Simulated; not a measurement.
# Hf2AlN3: a trial structure relaxed, part 2 of 4

Aim: relax a trial structure of Hf2AlN3 and see where it ends.

DFT PBE, scalar-relativistic, plane waves, PAW.

## 3. A loose first relaxation

Edit input.yaml of step 2 so:

```diff
@@ -31 +31,6 @@
   eigenvalues: true
+relax:
+  adjacent_minimum: "off"
+  f_tol: 0.04
+  max_steps: 70
+  cell: { stress_tol: 0.4 }
```

The run is started by

```sh
$ dft run input.yaml --threads 1 --pin off --max-ram 2560MiB --backend cpu --events-out ev --progress --plain --runs-dir out
```

Log:

```text
Warning: RAYON_NUM_THREADS=1 ignored (pool sized by the plan → 1); use --threads N
Engine: dft, x86_64-unknown-linux-gnu
Pseudopotentials: kind: paw
Pseudopotential: Hf, paw, valence charge 26, recommended cutoff 420 eV (normal), Hf.paw
Pseudopotential: Al, paw, valence charge 3, recommended cutoff 420 eV (normal), Al.paw
Pseudopotential: N, paw, valence charge 5, recommended cutoff 420 eV (normal), N.paw
Functional definition: PBE
  parameter kappa = 0.804
  parameter beta = 0.06672455060314922
  exchange = pbe_x(kappa = kappa, mu = beta*pi^2/3)
  correlation = pbe_c(beta = beta)
Crystal: 12 atoms, lattice volume = 171.503 Å³
Basis set: ecut = 420 eV, 3371 PW (Γ), exchange–correlation on 48×48×240 points (8 copies of the dense FFT grid, shifted against one another)
Bands: 84, of which v1, the nominal top of the filled ones, is band 70 counted from 1 (69 counted from 0)
Symmetry: 24 space group operations
Space group: P63/mmc (ITA 194), of the structure as read, at distance tolerance 5.6e-5 Å
k-points: 7 of 36
Non-local potential: Hf, projectors of the file, l = 0: 3, l = 1: 2, l = 2: 2, l = 3: 3
Non-local potential: Al, projectors of the file, l = 0: 2, l = 1: 2, l = 2: 1
Non-local potential: N, projectors of the file, l = 0: 2, l = 1: 2, l = 2: 1
PAW form: soft (Blöchl's): semilocal exchange-correlation on the pseudo side does not see the compensation charge
PAW one-centre angular grid: Hf, 590 points (default); XC on 64 Gauss nodes
PAW one-centre angular grid: Al, 110 points (default); XC on 64 Gauss nodes
PAW one-centre angular grid: N, 110 points (default); XC on 64 Gauss nodes
Initial density: superposition of atomic densities (neutral atoms: chi_scale 0, normalization atom), corrected by the library's trained network
Initial wavefunctions: pseudopotential atomic-orbital guess
Functional: x = pbe(κ = 0.804, μ = 0.2195149727645171), c = pbe(β = 0.06672455060314922)
SCF iter   1: F=—  HF=-66273.515552 eV  |F-HF|=—  |Δ(HF+E_count)|=         —  Δρ=5.20e-3  dr2=3.59e-2  ethr=1.77e-3  ⟨swp⟩=5.0  Hψ=1884  notcnv=0  defer=2
preconditioner: auto → Kerker (q_TF=auto, 2.638 Å⁻¹)  [metal: Δε(μ)=0.081 eV  Ē_g=16.134 eV  σ=0.100 eV  W_gap=0.43  n_scr=68 (ndim 8)  ℏωp=32.6 eV  f_vac=0.000  D(μ)=8.08/eV (n_scr^D=82)]
SCF iter   2: F=—  HF=-66273.514545 eV  |F-HF|=—  |Δ(HF+E_count)|=   1.01e-3  Δρ=2.99e-3  dr2=1.17e-2  ethr=2.56e-5  ⟨swp⟩=2.0  Hψ=734  notcnv=0  defer=3
SCF iter   3: F=—  HF=-66273.514961 eV  |F-HF|=—  |Δ(HF+E_count)|=   4.16e-4  Δρ=1.20e-3  dr2=3.35e-3  ethr=8.33e-6  ⟨swp⟩=2.0  Hψ=899  notcnv=0  defer=3
SCF iter   4: F=—  HF=-66273.514345 eV  |F-HF|=—  |Δ(HF+E_count)|=   6.16e-4  Δρ=3.68e-4  dr2=2.41e-4  ethr=2.39e-6  ⟨swp⟩=2.0  Hψ=897  notcnv=0  defer=3
SCF iter   5: F=—  HF=-66273.514269 eV  |F-HF|=—  |Δ(HF+E_count)|=   7.60e-5  Δρ=2.28e-4  dr2=7.51e-5  ethr=1.72e-7  ⟨swp⟩=2.0  Hψ=905  notcnv=0  defer=3
SCF iter   6: F=—  HF=-66273.514205 eV  |F-HF|=—  |Δ(HF+E_count)|=   6.37e-5  Δρ=5.85e-5  dr2=8.48e-6  ethr=5.37e-8  ⟨swp⟩=2.0  Hψ=877  notcnv=0  defer=3
SCF iter   7: F=—  HF=-66273.514205 eV  |F-HF|=—  |Δ(HF+E_count)|=   3.79e-7  Δρ=2.96e-5  dr2=2.94e-6  ethr=6.05e-9  ⟨swp⟩=2.0  Hψ=915  notcnv=0  defer=3
SCF iter   8: F=—  HF=-66273.514205 eV  |F-HF|=—  |Δ(HF+E_count)|=   3.18e-7  Δρ=7.00e-6  dr2=3.03e-7  ethr=2.10e-9  ⟨swp⟩=2.0  Hψ=907  notcnv=0  defer=3
SCF iter   9: F=-66273.514205 eV  HF=-66273.514205 eV  |F-HF|=4.16e-8  |Δ(HF+E_count)|=   5.46e-8  Δρ=3.21e-6  dr2=4.83e-8  ethr=7.14e-11  ⟨swp⟩=9.3  Hψ=2436  notcnv=0
SCF 1 converged in 9 iterations: F = -66273.514205 eV  dr2 = 4.83e-8
relax step   1: F+E_penalty+E_count = -66273.51420504 eV  Δ(F+E_penalty+E_count) = +0.000e0 eV  max|allowed force component| = 6.506e-1 eV/Å  Δτ_max = 0.0000 Å  P = -34.054 GPa  Ω = 171.503 Å³  (9 SCF iters, dr2 threshold 1.00e-7 eV, accepted)
Crystal: 12 atoms, lattice volume = 148.970 Å³
Basis set: ecut = 420 eV, 2973 PW (Γ), exchange–correlation on 48×48×240 points (8 copies of the dense FFT grid, shifted against one another)
Initial density: handed on by an earlier stage of this run
Initial wavefunctions: those handed on with the density
iter 1 solved again at ethr=1.99e-3 eV; its pass at ethr=3.10e-3 eV (dr2=2.78e0 eV) is discarded
SCF iter   1: F=—  HF=-66278.076510 eV  |F-HF|=—  |Δ(HF+E_count)|=         —  Δρ=1.80e-2  dr2=2.79e0  ethr=1.99e-3  ⟨swp⟩=1.6  Hψ=2695  notcnv=0
preconditioner: auto → Kerker (q_TF=auto, 2.700 Å⁻¹)  [metal: Δε(μ)=0.086 eV  Ē_g=16.685 eV  σ=0.100 eV  W_gap=0.46  n_scr=56 (ndim 8)  ℏωp=35.0 eV  f_vac=0.000  D(μ)=3.53/eV (n_scr^D=10)]
SCF iter   2: F=—  HF=-66277.859333 eV  |F-HF|=—  |Δ(HF+E_count)|=   2.17e-1  Δρ=9.56e-3  dr2=1.49e0  ethr=1.99e-3  ⟨swp⟩=2.0  Hψ=668  notcnv=0
SCF iter   3: F=—  HF=-66277.669109 eV  |F-HF|=—  |Δ(HF+E_count)|=   1.90e-1  Δρ=6.33e-3  dr2=3.87e-1  ethr=1.06e-3  ⟨swp⟩=2.1  Hψ=755  notcnv=0  defer=45
SCF iter   4: F=—  HF=-66277.609397 eV  |F-HF|=—  |Δ(HF+E_count)|=   5.97e-2  Δρ=2.30e-3  dr2=1.55e-2  ethr=2.76e-4  ⟨swp⟩=2.0  Hψ=712  notcnv=0  defer=51
SCF iter   5: F=—  HF=-66277.610486 eV  |F-HF|=—  |Δ(HF+E_count)|=   1.09e-3  Δρ=1.51e-3  dr2=4.98e-3  ethr=1.11e-5  ⟨swp⟩=2.0  Hψ=1129  notcnv=0  defer=51
SCF iter   6: F=—  HF=-66277.606788 eV  |F-HF|=—  |Δ(HF+E_count)|=   3.70e-3  Δρ=4.51e-4  dr2=1.06e-3  ethr=3.55e-6  ⟨swp⟩=2.0  Hψ=1024  notcnv=0  defer=51
SCF iter   7: F=—  HF=-66277.606425 eV  |F-HF|=—  |Δ(HF+E_count)|=   3.63e-4  Δρ=2.03e-4  dr2=1.01e-4  ethr=7.57e-7  ⟨swp⟩=2.0  Hψ=1033  notcnv=0  defer=51
SCF iter   8: F=—  HF=-66277.606417 eV  |F-HF|=—  |Δ(HF+E_count)|=   8.12e-6  Δρ=9.36e-5  dr2=3.55e-5  ethr=7.20e-8  ⟨swp⟩=2.0  Hψ=1023  notcnv=0  defer=51
SCF iter   9: F=—  HF=-66277.606409 eV  |F-HF|=—  |Δ(HF+E_count)|=   7.62e-6  Δρ=4.20e-5  dr2=2.73e-6  ethr=2.53e-8  ⟨swp⟩=2.0  Hψ=891  notcnv=0  defer=51
SCF iter  10: F=-66277.606408 eV  HF=-66277.606409 eV  |F-HF|=3.65e-7  |Δ(HF+E_count)|=   2.25e-7  Δρ=1.36e-5  dr2=4.00e-7  ethr=8.57e-10  ⟨swp⟩=12.1  Hψ=2724  notcnv=0
SCF 2 converged in 10 iterations: F = -66277.606408 eV  dr2 = 4.00e-7
relax step   2: F+E_penalty+E_count = -66277.60640836 eV  Δ(F+E_penalty+E_count) = -4.092e0 eV  max|allowed force component| = 1.004e0 eV/Å  Δτ_max = 0.0252 Å  P = -20.255 GPa  Ω = 148.970 Å³  energy of the carried Pulay correction = +4.843e-2 eV  (10 SCF iters, dr2 threshold 1.20e-6 eV, accepted)
Crystal: 12 atoms, lattice volume = 130.000 Å³
Basis set: ecut = 420 eV, 2525 PW (Γ), exchange–correlation on 48×48×240 points (8 copies of the dense FFT grid, shifted against one another)
iter 1 solved again at ethr=9.97e-4 eV; its pass at ethr=3.10e-3 eV (dr2=1.40e0 eV) is discarded
SCF iter   1: F=—  HF=-66279.276590 eV  |F-HF|=—  |Δ(HF+E_count)|=         —  Δρ=1.81e-2  dr2=1.39e0  ethr=9.97e-4  ⟨swp⟩=2.0  Hψ=2620  notcnv=0
preconditioner: auto → Resta (q_TF=auto, 2.762 Å⁻¹)  ε∞=5.7  [insulator: Δε(μ)=0.328 eV  Ē_g=17.194 eV  σ=0.100 eV  W_gap=0.58  n_scr=54 (ndim 8)  ℏωp=37.4 eV  f_vac=0.000  D(μ)=4.43/eV (n_scr^D=30)  ε∞_Penn≈5.7]
SCF iter   2: F=—  HF=-66279.063967 eV  |F-HF|=—  |Δ(HF+E_count)|=   2.13e-1  Δρ=8.37e-3  dr2=3.67e-1  ethr=9.96e-4  ⟨swp⟩=2.9  Hψ=779  notcnv=0
preconditioner: auto → Kerker (q_TF=auto, 2.762 Å⁻¹)  [metal: Δε(μ)=0.047 eV  Ē_g=17.171 eV  σ=0.100 eV  W_gap=0.25  n_scr=54 (ndim 8)  ℏωp=37.4 eV  f_vac=0.000  D(μ)=4.35/eV (n_scr^D=30)]
SCF iter   3: F=—  HF=-66278.992388 eV  |F-HF|=—  |Δ(HF+E_count)|=   7.16e-2  Δρ=2.10e-3  dr2=1.34e-2  ethr=2.62e-4  ⟨swp⟩=2.1  Hψ=818  notcnv=0  defer=46
SCF iter   4: F=—  HF=-66278.990255 eV  |F-HF|=—  |Δ(HF+E_count)|=   2.13e-3  Δρ=6.50e-4  dr2=4.02e-4  ethr=9.56e-6  ⟨swp⟩=3.0  Hψ=1093  notcnv=0  defer=46
SCF iter   5: F=—  HF=-66278.990055 eV  |F-HF|=—  |Δ(HF+E_count)|=   2.00e-4  Δρ=2.87e-4  dr2=8.81e-5  ethr=2.87e-7  ⟨swp⟩=2.1  Hψ=1023  notcnv=0  defer=46
SCF iter   6: F=—  HF=-66278.989947 eV  |F-HF|=—  |Δ(HF+E_count)|=   1.07e-4  Δρ=1.21e-4  dr2=1.82e-5  ethr=6.29e-8  ⟨swp⟩=2.0  Hψ=1026  notcnv=0  defer=46
SCF iter   7: F=—  HF=-66278.989943 eV  |F-HF|=—  |Δ(HF+E_count)|=   4.53e-6  Δρ=3.81e-5  dr2=2.01e-6  ethr=1.30e-8  ⟨swp⟩=2.0  Hψ=895  notcnv=0  defer=46
SCF iter   8: F=-66278.989943 eV  HF=-66278.989943 eV  |F-HF|=2.30e-7  |Δ(HF+E_count)|=   6.72e-7  Δρ=1.43e-5  dr2=2.64e-7  ethr=8.57e-10  ⟨swp⟩=12.9  Hψ=2765  notcnv=0
SCF 3 converged in 8 iterations: F = -66278.989943 eV  dr2 = 2.64e-7
relax step   3: F+E_penalty+E_count = -66278.98994325 eV  Δ(F+E_penalty+E_count) = -1.384e0 eV  max|allowed force component| = 4.522e-1 eV/Å  Δτ_max = 0.1203 Å  P = +3.847 GPa  Ω = 130.000 Å³  energy of the carried Pulay correction = +9.484e-2 eV  (8 SCF iters, dr2 threshold 1.20e-6 eV, accepted)
[... 11 lines left out ...]
relax step   4: F+E_penalty+E_count = -66278.90813595 eV  Δ(F+E_penalty+E_count) = +8.181e-2 eV  max|allowed force component| = 2.813e-1 eV/Å  Δτ_max = 0.0122 Å  P = +0.418 GPa  Ω = 131.652 Å³  energy of the carried Pulay correction = +9.057e-2 eV  (6 SCF iters, dr2 threshold 1.20e-6 eV, rejected (line search))
[... 15 lines left out ...]
relax step   5: F+E_penalty+E_count = -66279.06831885 eV  Δ(F+E_penalty+E_count) = -7.838e-2 eV  max|allowed force component| = 5.244e-2 eV/Å  Δτ_max = 0.0174 Å  P = -0.892 GPa  Ω = 132.577 Å³  energy of the carried Pulay correction = +8.820e-2 eV  (9 SCF iters, accepted)
[... 11 lines left out ...]
relax step   6: F+E_penalty+E_count = -66279.07171212 eV  Δ(F+E_penalty+E_count) = -3.393e-3 eV  max|allowed force component| = 7.454e-3 eV/Å  Δτ_max = 0.0036 Å  P = +0.002 GPa  Ω = 132.031 Å³  energy of the carried Pulay correction = +8.960e-2 eV  (7 SCF iters, dr2 threshold 1.20e-6 eV, accepted)
Initial wavefunctions: pseudopotential atomic-orbital guess (no wavefunctions were taken with the density)
iter 1 solved again at ethr=4.41e-8 eV; its pass at ethr=3.10e-3 eV (dr2=6.18e-5 eV) is discarded
SCF iter   1: F=—  HF=-66279.038592 eV  |F-HF|=—  |Δ(HF+E_count)|=         —  Δρ=6.16e-4  dr2=6.42e-5  ethr=4.41e-8  ⟨swp⟩=3.1  Hψ=3585  notcnv=0
preconditioner: auto → Kerker (q_TF=auto, 2.755 Å⁻¹)  [metal: Δε(μ)=0.056 eV  Ē_g=17.053 eV  σ=0.100 eV  W_gap=0.29  n_scr=56 (ndim 8)  ℏωp=37.1 eV  f_vac=0.001  D(μ)=4.26/eV (n_scr^D=30)]
SCF iter   2: F=—  HF=-66279.038684 eV  |F-HF|=—  |Δ(HF+E_count)|=   9.27e-5  Δρ=3.49e-4  dr2=3.97e-5  ethr=4.41e-8  ⟨swp⟩=2.1  Hψ=1092  notcnv=0
SCF iter   3: F=—  HF=-66279.038692 eV  |F-HF|=—  |Δ(HF+E_count)|=   7.49e-6  Δρ=1.89e-4  dr2=8.91e-6  ethr=2.83e-8  ⟨swp⟩=2.0  Hψ=921  notcnv=0
SCF iter   4: F=—  HF=-66279.038753 eV  |F-HF|=—  |Δ(HF+E_count)|=   6.17e-5  Δρ=5.67e-5  dr2=8.09e-7  ethr=6.36e-9  ⟨swp⟩=2.0  Hψ=965  notcnv=0
SCF iter   5: F=—  HF=-66279.038755 eV  |F-HF|=—  |Δ(HF+E_count)|=   1.27e-6  Δρ=1.08e-5  dr2=2.84e-8  ethr=5.78e-10  ⟨swp⟩=2.0  Hψ=1077  notcnv=0
SCF iter   6: F=—  HF=-66279.038755 eV  |F-HF|=—  |Δ(HF+E_count)|=   9.55e-8  Δρ=2.71e-6  dr2=1.45e-9  ethr=5.49e-12  ⟨swp⟩=6.1  Hψ=2394  notcnv=0
SCF iter   7: F=-66279.038755 eV  HF=-66279.038755 eV  |F-HF|=1.89e-10  |Δ(HF+E_count)|=  2.33e-10  Δρ=4.66e-7  dr2=2.56e-10  ethr=1.03e-12  ⟨swp⟩=4.6  Hψ=1946  notcnv=0
SCF 7 converged in 7 iterations: F = -66279.038755 eV  dr2 = 2.56e-10
relax step   7: F+E_penalty+E_count = -66279.03875483 eV  Δ(F+E_penalty+E_count) = +3.296e-2 eV  max|allowed force component| = 1.017e-2 eV/Å  Δτ_max = 0.0000 Å  P = -0.358 GPa  Ω = 132.031 Å³  stress off target by 3.61e-1 GPa  SCF on the basis re-selected at this cell (its energy is not comparable with the rows above)  (7 SCF iters)
basis re-selected at this cell: Δ(F+E_penalty+E_count) = +3.296e-2 eV, ΔP = -0.360 GPa vs the last step (what re-selecting the basis moved, of the pressure what is left beyond the Pulay correction that the steps carried, after the strain that the cell walked since its last selection, with what the two solves' SCF thresholds leave and, on support functions, any second-order correction that the steps lacked; it is no measure of the basis error at this ecutwfc). This SCF's stress stands 3.61e-1 GPa from its target on what of the cell is left free (relax.cell.stress_tol is 4.00e-1 GPa) and its largest allowed force component is 1.02e-2 eV/Å (relax.f_tol is 4.00e-2 eV/Å): within both
SCF converged after 7 iterations
Free energy (F): -66279.038755 eV
Harris-Foulkes:  -66279.038755 eV  (|F-HF|=1.89e-10)
Internal energy: -66279.017446 eV  (E = F + TS)
E sigma→0 (E₀):  -66279.028100 eV
Entropy (-TS):   -0.021309 eV (-1.776 meV/atom)
Fermi energy:    19.687867 eV
--- Per-component energies (eV) ---
  E_band       = 452.450945
  E_kinetic    = 2542.453681
  E_local      = -28287.099593  (includes V_loc(G=0)·N_el)
  E_nonlocal   = -4685.691125
  E_hartree    = 13453.753557
  E_xc         = -1649.821803
  E_vxc        = -1595.031829  (∫ρ·V_xc dr)
  E_paw        = -29407.991233  (= ΣΔE_a)
  E_vpaw       = 5570.314926  (= ΣTr[D̂ρ^β])
  E_aug_tail   = 0.000561  (compensation charges beyond the density's cutoff)
  E_ewald      = -18244.621491
  E_smearing   = -0.021309  (= −TS)
  E_closure    = 0.000000  (closes the sum)
  Σ components = -66279.038755   (vs F -66279.038755, Δ=0.00e0)
--- Forces (eV/Å), atoms counted from 1 ---
  atom   1  Hf     0.00000000     0.00000000     0.00350654
  atom   2  Hf     0.00000000     0.00000000    -0.00350654
  atom   3  Hf     0.00000000    -0.00000000     0.00350654
  atom   4  Hf     0.00000000    -0.00000000    -0.00350654
  atom   5  Al     0.00000000     0.00000000     0.00000000
  atom   6  Al    -0.00000000    -0.00000000     0.00000000
  atom   7  N      0.00000000     0.00000000     0.00000000
  atom   8  N      0.00000000    -0.00000000    -0.01017480
  atom   9  N      0.00000000     0.00000000     0.01017480
  atom  10  N     -0.00000000    -0.00000000     0.01017480
  atom  11  N      0.00000000     0.00000000    -0.00000000
  atom  12  N     -0.00000000     0.00000000    -0.01017480
  max |Σ_I F_I| component: 5.55e-17 eV/Å
--- Stress (GPa, compression-positive) ---
       -0.361067       0.000000       0.000000
        0.000000      -0.361067       0.000000
        0.000000       0.000000      -0.350761
  P = ⅓ Tr σ = -0.3576 GPa (-3.576 kbar)
--- Band table (eV; the first three rows and the last of 7) ---
  k-point 0: bands = ["-42.6487", "-42.6487", "-42.6217", "-42.6217", "-11.8575", "-11.8552", "-11.3691", "-11.3664", "-10.9863", "-10.9863", "-10.9862", "-10.9862", "-10.9565", "-10.9565", "-10.9565", "-10.9565", "2.1746", "2.6370", "2.8411", "4.0335", "4.1438", "4.9967", "7.4116", "7.4175", "7.4352", "7.4420", "7.4420", "7.4422", "7.4422", "7.4486", "7.4589", "7.4607", "7.4756", "7.4756", "7.4760", "7.4760", "7.5052", "7.5157", "7.5157", "7.5158", "7.5158", "7.5242", "7.5242", "7.5245", "7.5245", "7.5356", "7.5679", "7.5679", "7.5688", "7.5688", "10.8182", "12.1604", "12.3254", "15.0100", "15.1433", "15.1433", "15.1689", "15.1689", "15.3625", "16.1844", "16.1844", "16.4745", "16.4745", "16.7036", "16.7036", "17.0392", "17.0392", "17.9575", "19.1339", "20.6862", "20.7503", "21.2476", "21.3170", "21.3170", "21.4774", "21.5764", "21.5764", "21.7353", "21.7431", "22.6335", "22.6335", "22.8480", "22.8480", "23.3917"]
  k-point 1: bands = ["-42.6305", "-42.6305", "-42.6066", "-42.6066", "-11.7825", "-11.7807", "-11.3722", "-11.3700", "-11.2279", "-11.2275", "-11.1918", "-11.1917", "-11.0527", "-11.0527", "-10.9988", "-10.9988", "2.6309", "2.9542", "3.2807", "4.0807", "4.4024", "4.9413", "7.4333", "7.4348", "7.4421", "7.4524", "7.4533", "7.4563", "7.4565", "7.4669", "7.4708", "7.4765", "7.4823", "7.4835", "7.4838", "7.4846", "7.5005", "7.5024", "7.5106", "7.5108", "7.5157", "7.5168", "7.5202", "7.5217", "7.5220", "7.5446", "7.5446", "7.5451", "7.5480", "7.5480", "11.4101", "12.4219", "12.7391", "14.0420", "14.1926", "14.2210", "15.2452", "15.2460", "15.2639", "15.3986", "15.5299", "15.7431", "16.0075", "16.0794", "16.3003", "16.6213", "16.7240", "17.7870", "18.9740", "19.4665", "19.7421", "20.6198", "21.2243", "21.7236", "21.8613", "22.0641", "22.5368", "22.5950", "23.0437", "23.0666", "23.0901", "23.3642", "23.6237", "23.9581"]
  k-point 2: bands = ["-42.5929", "-42.5929", "-42.5774", "-42.5774", "-11.8001", "-11.7999", "-11.7172", "-11.7166", "-11.5118", "-11.5105", "-11.2849", "-11.2839", "-11.1742", "-11.1742", "-11.0914", "-11.0914", "3.6182", "3.6704", "4.0120", "4.1153", "4.9080", "4.9853", "7.4548", "7.4601", "7.4714", "7.4725", "7.4745", "7.4784", "7.4795", "7.4795", "7.4857", "7.4858", "7.4860", "7.4887", "7.4966", "7.4966", "7.5030", "7.5072", "7.5074", "7.5124", "7.5129", "7.5135", "7.5154", "7.5157", "7.5253", "7.5333", "7.5336", "7.5362", "7.5519", "7.5603", "11.6876", "12.0792", "12.5781", "12.7075", "13.3645", "13.6870", "13.8271", "13.8949", "14.4947", "14.8005", "14.9195", "15.2635", "15.6350", "16.0119", "16.0682", "16.3864", "16.6608", "17.5903", "17.7601", "18.5759", "19.6862", "20.2800", "21.4910", "22.3224", "22.9481", "23.3677", "23.6393", "23.6886", "23.7363", "23.8060", "23.9697", "24.3930", "24.6128", "24.7301"]
  k-point 6: bands = ["-42.5600", "-42.5600", "-42.5600", "-42.5600", "-11.7861", "-11.7859", "-11.6402", "-11.6402", "-11.6400", "-11.6400", "-11.6149", "-11.6146", "-11.3105", "-11.3105", "-11.3100", "-11.3100", "4.1029", "4.2548", "4.3355", "4.5288", "5.3669", "5.4088", "7.4547", "7.4547", "7.4556", "7.4556", "7.4796", "7.4796", "7.4810", "7.4810", "7.4970", "7.4970", "7.4972", "7.4972", "7.4995", "7.5012", "7.5015", "7.5120", "7.5176", "7.5176", "7.5180", "7.5180", "7.5309", "7.5350", "7.5350", "7.5350", "7.5350", "7.5654", "7.6054", "7.6262", "11.9364", "11.9364", "12.6996", "12.6996", "12.7663", "12.7663", "13.4550", "13.8041", "13.9639", "13.9639", "14.0807", "14.0807", "14.2482", "14.9826", "15.2733", "15.2733", "16.7189", "17.2611", "19.8631", "19.8631", "20.1400", "20.1400", "22.5642", "22.5642", "23.1650", "23.1650", "23.4969", "23.4969", "24.0404", "24.0404", "24.3789", "25.1638", "25.4027", "25.4736"]
--- Relaxed structure (6 steps of the walk, 5 accepted, 1 SCFs on fresh bases) ---
  F+E_penalty+E_count = -66279.03875483 eV   max|allowed force component| = 1.017e-2 eV/Å   (the final SCF, on the basis selected at the relaxed cell)
  cell:  # Å, volume = 132.0313 Å³
    - [3.0692337537478798, -1.2451851318856984e-33, 0.0]
    - [-1.5346168768739399, 2.6580344008983356, 0.0]
    - [0.0, 0.0, 16.184020674413357]
  atoms:
    - { symbol: Hf, position: [0.6666666666666667, 0.33333333333333337, 0.5835676517753868] }
    - { symbol: Hf, position: [0.6666666666666667, 0.33333333333333337, 0.9164323482246133] }
    - { symbol: Hf, position: [0.33333333333333337, 0.6666666666666667, 0.08356765177538684] }
    - { symbol: Hf, position: [0.33333333333333337, 0.6666666666666667, 0.4164323482246131] }
    - { symbol: Al, position: [0.6666666666666667, 0.33333333333333337, 0.25] }
    - { symbol: Al, position: [0.33333333333333337, 0.6666666666666667, 0.7500000000000001] }
    - { symbol: N, position: [4.724323474396379e-34, 2.100574644203086e-33, 1.3245600282246714e-19] }
    - { symbol: N, position: [-5.29556268827784e-33, -1.024560384531454e-32, 0.32714905941927513] }
    - { symbol: N, position: [-3.821891981892688e-33, -6.459479129117472e-33, 0.6728509405807248] }
    - { symbol: N, position: [3.9681781789168735e-34, 2.0923200118276564e-33, 0.17285094058072473] }
    - { symbol: N, position: [5.2623207596638225e-34, 2.103326188328229e-33, 0.5] }
    - { symbol: N, position: [1.742915551026541e-33, 4.898895019473741e-33, 0.8271490594192751] }
```

Run time: 60 s. Hardware: 1 thread of Intel Xeon Platinum 8259CL at 2.50GHz (Skylake/Cascade Lake), shared host; peak memory 0.55 GiB.

The steps of the relaxation:

```
step  E - E(step 1) (eV/cell)  largest force component (eV/Å)  pressure (GPa)  volume (Å³)
   1                   0.0000                          0.6506          -34.05       171.50
   2                  -4.0922                          1.0043          -20.25       148.97
   3                  -5.4757                          0.4522            3.85       130.00
   4                  -5.3939                          0.2813            0.42       131.65
   5                  -5.5541                          0.0524           -0.89       132.58
   6                  -5.5575                          0.0075            0.00       132.03
   7                  -5.5246                          0.0102           -0.36       132.03
```

Step 1 is the start. Step 7 repeats the geometry before it on a plane-wave basis chosen anew for that cell, so its energy need not be comparable with the rows above. Step 4 was tried and not accepted.

|  | before | after | change |
| --- | --- | --- | --- |
| a (Å) | 3.368 | 3.069 | -8.9 % |
| b (Å) | 3.368 | 3.069 | -8.9 % |
| c (Å) | 17.462 | 16.184 | -7.3 % |
| volume (Å³/atom) | 14.29 | 11.00 | -23.0 % |
| shortest distance (Å) | 2.429 | 2.168 | -10.7 % |
| space group (0.01 Å) | P6_3/mmc | P6_3/mmc | same |

Forces and stress were held to the start's 24 operations: a distortion of lower symmetry was not tested.

(Continued in part 3 of 4.)
